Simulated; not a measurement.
# Mo2C (Pbcn): relaxation of cell and ions from a Python script

What cell does Mo2C (Pbcn) relax to? The task is a relaxation of cell and ions, for Mo2C (Pbcn).

Computed with an electronic-structure code through its Python package. Level of theory: DFT PBEsol, plane waves, PAW.

## 1. The system

It takes space group Pbcn (No. 60, orthorhombic). Conventional cell: a = 4.735 Å, b = 6.025 Å, c = 5.210 Å, α = 90.00°, β = 90.00°, γ = 90.00°. Around Mo (site symmetry 1) lie 3 C at 2.09 to 2.12 Å. C (site symmetry 2) has 6 Mo at 2.09 to 2.12 Å as nearest neighbours.

mo2c.cif, read by the script:

```cif
data_Mo2C
_cell_length_a 4.735000
_cell_length_b 6.025000
_cell_length_c 5.210000
_cell_angle_alpha 90.00000
_cell_angle_beta 90.00000
_cell_angle_gamma 90.00000
_symmetry_space_group_name_H-M 'P 1'
_symmetry_Int_Tables_number 1
loop_
_symmetry_equiv_pos_as_xyz
'x, y, z'
loop_
_atom_site_label
_atom_site_type_symbol
_atom_site_fract_x
_atom_site_fract_y
_atom_site_fract_z
Mo1 Mo    0.245000    0.125000    0.083000
Mo2 Mo    0.255000    0.375000    0.583000
Mo3 Mo    0.745000    0.375000    0.917000
Mo4 Mo    0.755000    0.125000    0.417000
Mo5 Mo    0.755000    0.875000    0.917000
Mo6 Mo    0.745000    0.625000    0.417000
Mo7 Mo    0.255000    0.625000    0.083000
Mo8 Mo    0.245000    0.875000    0.583000
C9 C    0.000000    0.375000    0.250000
C10 C    0.500000    0.125000    0.750000
C11 C    0.000000    0.625000    0.750000
C12 C    0.500000    0.875000    0.250000
```

## 2. Script

vcrelax_mo2c.py reads:

```python
# -*- coding: utf-8 -*-
"""Variable-cell relaxation of Mo2C."""

import warnings

import dft as az
from ase import Atoms
from ase.data import atomic_numbers
from ase.io import read
from ase.io import write
from ase.neighborlist import neighbor_list
import matplotlib.pyplot as plt
import numpy as np
import spglib

def edges_and_angles(cell):
    cell = np.asarray(cell)
    a, b, c = np.linalg.norm(cell, axis=1)
    cosines = cell[1] @ cell[2] / (b * c), cell[0] @ cell[2] / (a * c), cell[0] @ cell[1] / (a * b)
    return (a, b, c, *np.degrees(np.arccos(cosines)))

warnings.simplefilter("ignore", az.DeckWarning)

atoms = read("mo2c.cif")
mo2c = az.Crystal.from_ase(atoms)

# every cell quantity that the symmetry leaves free
calculation = (
    mo2c.calculation()
    .occupations("fermi_dirac", width=100 * az.meV)  # the run then minimises F = E - TS
    .functional("pbesol")
    .kpoints(6, 5, 6)  # the mesh must be finer for metals
    .relax(cell=True)  # relax until the tolerances are met
)
steps = []


def collect(event):
    if event["event"] == "relax_step":
        steps.append(event["data"])


result = calculation.session().plan().execute(on_event=collect)
report = result.report
for s in steps:
    flag = "" if s["accepted"] else "  (rejected)"
    print("step %2d  E = %.5f eV  largest force component = %.4f eV/A%s" % (s["step"], s["lagrangian_ev"], s["allowed_force_max_ev_ang"], flag))

first, last = steps[0], steps[-1]
symbols = [site.symbol for site in result.lattice.sites]
print(f"energy gained {first['lagrangian_ev'] - last['lagrangian_ev']:.4f} eV in {len(steps) - 1} steps")
for label, vectors in (("before", first["cell_ang"]), ("after", result.lattice.cell_ang)):
    print(label, "a b c (A) {:.4f} {:.4f} {:.4f}  angles {:.2f} {:.2f} {:.2f}".format(*edges_and_angles(vectors)), f" V = {abs(np.linalg.det(vectors)):.3f} A^3")
print("final stress xx yy zz (GPa, compression positive):", np.round(np.diag(report["stress_gpa"]), 3) + 0.0)

print("atom   start x y z (A)              end x y z (A)")
for symbol, a, b in zip(symbols, first["positions_ang"], last["positions_ang"]):
    print(f"{symbol:3s}", " ".join(f"{v:8.4f}" for v in a), "  ", " ".join(f"{v:8.4f}" for v in b))

final = Atoms(symbols, positions=last["positions_ang"], cell=result.lattice.cell_ang, pbc=True)
i, j, d = neighbor_list("ijd", final, 4.5)
print("neighbours within 1.1 times the shortest distance of each atom (A)")
for atom in range(len(final)):
    near = [m for m in np.argsort(d) if i[m] == atom]
    shell = [m for m in near if d[m] < 1.1 * d[near[0]]]
    print(f"{symbols[atom]}{atom} ({len(shell)}):", ", ".join(f"{symbols[j[m]]} {d[m]:.3f}" for m in shell))

relaxed = Atoms(symbols, positions=[site.position_ang for site in result.lattice.sites], cell=result.lattice.cell_ang, pbc=True)
write("relaxed.vasp", relaxed, format="vasp")

fig, (top, bottom) = plt.subplots(2, 1, sharex=True, figsize=(4.5, 4))
top.plot([s["lagrangian_ev"] - last["lagrangian_ev"] for s in steps], "o-")
top.set_ylabel("E - E(final) (eV)")
bottom.semilogy([max(s["allowed_force_max_ev_ang"], 1e-6) for s in steps], "s-")
bottom.set(xlabel="step", ylabel="largest force (eV/A)")
fig.tight_layout()
fig.savefig("relax.png", dpi=100)

print(f"free energy      {report['free_energy_ev']:.5f} eV")
print(f"per atom         {report['free_energy_ev'] / len(result.lattice.sites):.5f} eV")
print(f"SCF iterations   {report['n_iterations']}  (converged: {report['converged']})")

spg_cell = (result.lattice.cell_ang, [s.position_frac for s in result.lattice.sites], [atomic_numbers[s.symbol] for s in result.lattice.sites])
# space group as spglib finds it
found = spglib.get_symmetry_dataset(spg_cell, symprec=1e-3)
print(found.international, found.number, "point group", found.pointgroup)
for site, letter, group in zip(result.lattice.sites, found.wyckoffs, found.site_symmetry_symbols):
    print(f"  {site.symbol:2s} Wyckoff {letter}  site symmetry {group}")
```

## 3. The input behind the calls

The engine receives this input:

```yaml
crystal:
  lattice:
    - [4.735, 0.0, 0.0]
    - [0.0, 6.025, 0.0]
    - [0.0, 0.0, 5.21]
  atoms:
    - { symbol: Mo, position: [0.24499999999999997, 0.125, 0.083] }
    - { symbol: Mo, position: [0.255, 0.37500000000000006, 0.583] }
    - { symbol: Mo, position: [0.745, 0.37500000000000006, 0.9169999999999999] }
    - { symbol: Mo, position: [0.755, 0.125, 0.417] }
    - { symbol: Mo, position: [0.755, 0.875, 0.9169999999999999] }
    - { symbol: Mo, position: [0.745, 0.625, 0.417] }
    - { symbol: Mo, position: [0.255, 0.625, 0.083] }
    - { symbol: Mo, position: [0.24499999999999997, 0.875, 0.583] }
    - { symbol: C, position: [0.0, 0.37500000000000006, 0.25] }
    - { symbol: C, position: [0.5, 0.125, 0.75] }
    - { symbol: C, position: [0.0, 0.625, 0.75] }
    - { symbol: C, position: [0.5, 0.875, 0.25] }
kpoints:
  mp_grid:
    grid: [6, 5, 6]
hamiltonian:
  xc: pbesol
scf:
  occupations:
    method: fermi_dirac
    width: 0.1
relax:
  cell: {}
```

## 4. The run

Run with:

```console
> python vcrelax_mo2c.py
```

The program printed:

```text
step  1  E = -40168.88392 eV  largest force component = 0.4396 eV/A
step  2  E = -40168.94985 eV  largest force component = 0.2317 eV/A
step  3  E = -40168.97063 eV  largest force component = 0.1723 eV/A
step  4  E = -40168.97574 eV  largest force component = 0.0155 eV/A
step  5  E = -40168.97602 eV  largest force component = 0.0099 eV/A
step  6  E = -40168.97607 eV  largest force component = 0.0005 eV/A
step  7  E = -40168.97390 eV  largest force component = 0.0005 eV/A
energy gained 0.0900 eV in 6 steps
before a b c (A) 4.7350 6.0250 5.2100  angles 90.00 90.00 90.00  V = 148.633 A^3
after a b c (A) 4.7147 6.0019 5.1742  angles 90.00 90.00 90.00  V = 146.415 A^3
final stress xx yy zz (GPa, compression positive): [-0.022 -0.017 -0.015]
atom   start x y z (A)              end x y z (A)
Mo    1.1601   0.7531   0.4324      1.1585   0.7340   0.4133
Mo    1.2074   2.2594   3.0374      1.1988   2.2669   3.0005
Mo    3.5276   2.2594   4.7776      3.5158   2.2669   4.7609
Mo    3.5749   0.7531   2.1726      3.5562   0.7340   2.1738
Mo    3.5749   5.2719   4.7776      3.5562   5.2679   4.7609
Mo    3.5276   3.7656   2.1726      3.5158   3.7350   2.1738
Mo    1.2074   3.7656   0.4324      1.1988   3.7350   0.4133
Mo    1.1601   5.2719   3.0374      1.1585   5.2679   3.0005
C     0.0000   2.2594   1.3025      0.0000   2.2627   1.2936
C     2.3675   0.7531   3.9075      2.3573   0.7383   3.8807
C     0.0000   3.7656   3.9075      0.0000   3.7392   3.8807
C     2.3675   5.2719   1.3025      2.3573   5.2636   1.2936
neighbours within 1.1 times the shortest distance of each atom (A)
Mo0 (3): C 2.086, C 2.093, C 2.110
Mo1 (3): C 2.086, C 2.093, C 2.110
Mo2 (3): C 2.086, C 2.093, C 2.110
Mo3 (3): C 2.086, C 2.093, C 2.110
Mo4 (3): C 2.086, C 2.093, C 2.110
Mo5 (3): C 2.086, C 2.093, C 2.110
Mo6 (3): C 2.086, C 2.093, C 2.110
Mo7 (3): C 2.086, C 2.093, C 2.110
C8 (6): Mo 2.086, Mo 2.086, Mo 2.093, Mo 2.093, Mo 2.110, Mo 2.110
C9 (6): Mo 2.086, Mo 2.086, Mo 2.093, Mo 2.093, Mo 2.110, Mo 2.110
C10 (6): Mo 2.086, Mo 2.086, Mo 2.093, Mo 2.093, Mo 2.110, Mo 2.110
C11 (6): Mo 2.086, Mo 2.086, Mo 2.093, Mo 2.093, Mo 2.110, Mo 2.110
free energy      -40168.97390 eV
per atom         -3347.41449 eV
SCF iterations   8  (converged: True)
Pbcn 60 point group mmm
  Mo Wyckoff d  site symmetry 1
  Mo Wyckoff d  site symmetry 1
  Mo Wyckoff d  site symmetry 1
  Mo Wyckoff d  site symmetry 1
  Mo Wyckoff d  site symmetry 1
  Mo Wyckoff d  site symmetry 1
  Mo Wyckoff d  site symmetry 1
  Mo Wyckoff d  site symmetry 1
  C  Wyckoff c  site symmetry .2.
  C  Wyckoff c  site symmetry .2.
  C  Wyckoff c  site symmetry .2.
  C  Wyckoff c  site symmetry .2.
```

Run time: 3.8 min. Hardware: 1 thread of Arm Neoverse V1, shared host; peak memory 0.81 GiB.

relaxed.vasp, as written:

```text
Mo C
 1.0000000000000000
     4.7146515118291994   -0.0000000000000000    0.0000000000000000
    -0.0000000000000000    6.0019046993094509    0.0000000000000000
     0.0000000000000000    0.0000000000000000    5.1742324487172144
 Mo  C
   8   4
Cartesian
  1.1584926042787003  0.7340429493482314  0.4133431083151778
  1.1988331516358994  2.2669094003064938  3.0004593326737843
  3.5158183601933000  2.2669094003064938  4.7608893404020369
  3.5561589075504996  0.7340429493482314  2.1737731160434297
  3.5561589075504996  5.2678617499612193  4.7608893404020369
  3.5158183601933000  3.7349952990029567  2.1737731160434297
  1.1988331516358994  3.7349952990029567  0.4133431083151778
  1.1584926042787003  5.2678617499612193  3.0004593326737843
  0.0000000000000000  2.2626685543601290  1.2935581121793036
  2.3573257559145997  0.7382837952945969  3.8806743365379108
  0.0000000000000000  3.7392361449493219  3.8806743365379108
  2.3573257559145997  5.2636209040148545  1.2935581121793036
```

A comment line of the script is reworded here; the code is as run.

## 5. What the engine kept of the run

From the engine's report, whether the script printed it or not:

| item | value |
| --- | --- |
| SCF cycles in all | 44 |
| k-points solved | 48 |
| plane waves | 2851 |
| bands | 77 |
| valence electrons | 128 |
| free energy (eV) | -40168.97390 |
| Fermi level (eV) | 20.132 |
| lowest empty less highest filled level on the mesh, by band count (eV) | -0.934 |
| pressure (GPa; positive when compressed) | -0.02 |

## 6. Path of the relaxation

The steps of the relaxation:

```csv
step,E - E(step 1) (eV/cell),largest force component (eV/Å),pressure (GPa),volume (Å³)
1,0.0000,0.4396,-4.72,148.63
2,-0.0659,0.2317,2.94,145.11
3,-0.0867,0.1723,0.23,146.29
4,-0.0918,0.0155,-0.03,146.42
5,-0.0921,0.0099,0.01,146.41
6,-0.0921,0.0005,0.00,146.41
7,-0.0900,0.0005,-0.02,146.41
```

Step 1 is the start. Step 7 repeats the geometry before it on a plane-wave basis chosen anew for that cell, so its energy need not be comparable with the rows above.

|  | before | after | change |
| --- | --- | --- | --- |
| a (Å) | 4.735 | 4.715 | -0.4 % |
| b (Å) | 6.025 | 6.002 | -0.4 % |
| c (Å) | 5.210 | 5.174 | -0.7 % |
| volume (Å³/atom) | 12.39 | 12.20 | -1.5 % |
| shortest distance (Å) | 2.091 | 2.086 | -0.2 % |
| space group (0.01 Å) | Pbcn | Pbcn | same |

The run keeps the 8 symmetry operations of the start, so it could not have lowered the symmetry.

## 7. Results

```
                                         quantity                                                                      value
                                      free energy                                        -40168.9739 eV (-3347.4145 eV/atom)
                          moves of the relaxation                                                                          5
energy gained (ahead of the last change of basis)                                                               7.7 meV/atom
                     last largest force component                                                                0.0005 eV/Å
                        relaxed conventional cell  a = 4.715 Å, b = 6.002 Å, c = 5.174 Å, α = 90.00°, β = 90.00°, γ = 90.00°
                           space group at the end                                                                       Pbcn
```

In words: The volume shrank by 1.5 % over 5 moves, and the space group stayed Pbcn. Reading the output:
- The mesh is modest for a metal, so energies can be off by several to tens of meV an atom and pressures by half a GPa or more; differences at equal mesh fare better.
- Energies along a relaxation are free energies. Rows at an unchanged volume are solved on a plane-wave basis chosen afresh for that cell, so the energy jumps there and such rows are no steps of the walk.
